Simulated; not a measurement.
Predict the output of the script below (Python API).

Input file `ba3na.xyz`:
```text
4
Lattice="-2.981301 2.981301 6.626604 2.981301 -2.981301 6.626604 2.981301 2.981301 -6.626604" Properties=species:S:1:pos:R:3 pbc="T T T"
Na    0.00000000    0.00000000    0.00000000
Ba    0.00000000    2.98130100    3.31330200
Ba    2.98130100    0.00000000    3.31330200
Ba    0.00000000    0.00000000    6.62660400
```

Script `plan.py`:
```python
"""What the engine would do for Ba3Na, without solving."""

import dft

xtal = dft.Crystal.from_extxyz("ba3na.xyz")

setup = xtal.calculation()
setup = setup.functional("PBE")
setup = setup.kpoints(6, 6, 6, center="gamma")
setup = setup.occupations(dft.OccupationsMethod.FERMI_DIRAC, width=0.15)
setup = setup.scf(tolerance=1e-08)
session = setup.session()
print("features:", ", ".join(session.active_features))
print("SCF threshold (eV):", session.dr2_threshold)
planned = session.plan(dry_run=True)
told = planned.describe()
for name in ("ecut_ev", "ecutrho_ev", "n_bands", "nominal_top_band", "n_pw_range", "fft_dense", "fft_smooth", "n_sym_ops", "cell_volume_ang3"):
    print(f"{name:18s} {told[name]}")
print("irreducible k-points and weights")
for k, weight in zip(told.kpoints_frac, told.kweights):
    print(f"  {k[0]:8.4f} {k[1]:8.4f} {k[2]:8.4f}  {weight:.5f}")
```

Output of `python plan.py`:
```text
DeckWarning: basis.ecutwfc = 420 eV, auto-derived from the records' recommended cutoffs: set by Na (normal level)
features: AnyPaw, Paw, PbeFamilyXc, FractionalOccupations
SCF threshold (eV): 1e-08
ecut_ev            420.0
ecutrho_ev         1680.0
n_bands            25
nominal_top_band   20
n_pw_range         [4570, 4626]
fft_dense          [54, 54, 54]
fft_smooth         [54, 54, 54]
n_sym_ops          16
cell_volume_ang3   235.59315120059364
irreducible k-points and weights
    0.0000   0.0000   0.0000  0.00463
    0.0000   0.0000   0.1667  0.01852
    0.0000   0.0000   0.3333  0.01852
    0.0000   0.0000  -0.5000  0.00926
    0.0000   0.1667   0.0000  0.03704
    0.0000   0.1667   0.1667  0.07407
    0.0000   0.1667   0.3333  0.07407
    0.0000   0.3333   0.0000  0.03704
    0.0000   0.3333   0.1667  0.07407
    0.0000   0.3333   0.3333  0.03704
    0.0000   0.3333  -0.1667  0.03704
    0.0000  -0.5000   0.0000  0.01852
    0.0000  -0.5000   0.1667  0.07407
    0.1667   0.1667   0.1667  0.03704
    0.1667   0.1667   0.3333  0.01852
    0.1667   0.1667  -0.1667  0.00926
    0.1667   0.3333   0.1667  0.03704
    0.1667   0.3333  -0.3333  0.03704
    0.1667  -0.5000  -0.5000  0.03704
    0.1667  -0.5000  -0.3333  0.03704
    0.1667  -0.3333   0.3333  0.03704
    0.1667  -0.3333  -0.5000  0.07407
    0.1667  -0.1667   0.1667  0.01852
    0.1667  -0.1667   0.3333  0.03704
    0.1667  -0.1667  -0.5000  0.01852
    0.3333   0.3333  -0.3333  0.00926
    0.3333  -0.5000  -0.5000  0.03704
    0.3333  -0.3333   0.3333  0.01852
    0.3333  -0.3333  -0.5000  0.01852
   -0.5000  -0.5000  -0.5000  0.00463
```
(Warnings from the package without file and line.)

The structure comes from a database and needn't be a stable phase.

The run behind this (4 atoms in its input) took 0.6 s of wall time on one thread of Arm Neoverse V2. The host was shared, so the time is rough. The program was a development build.
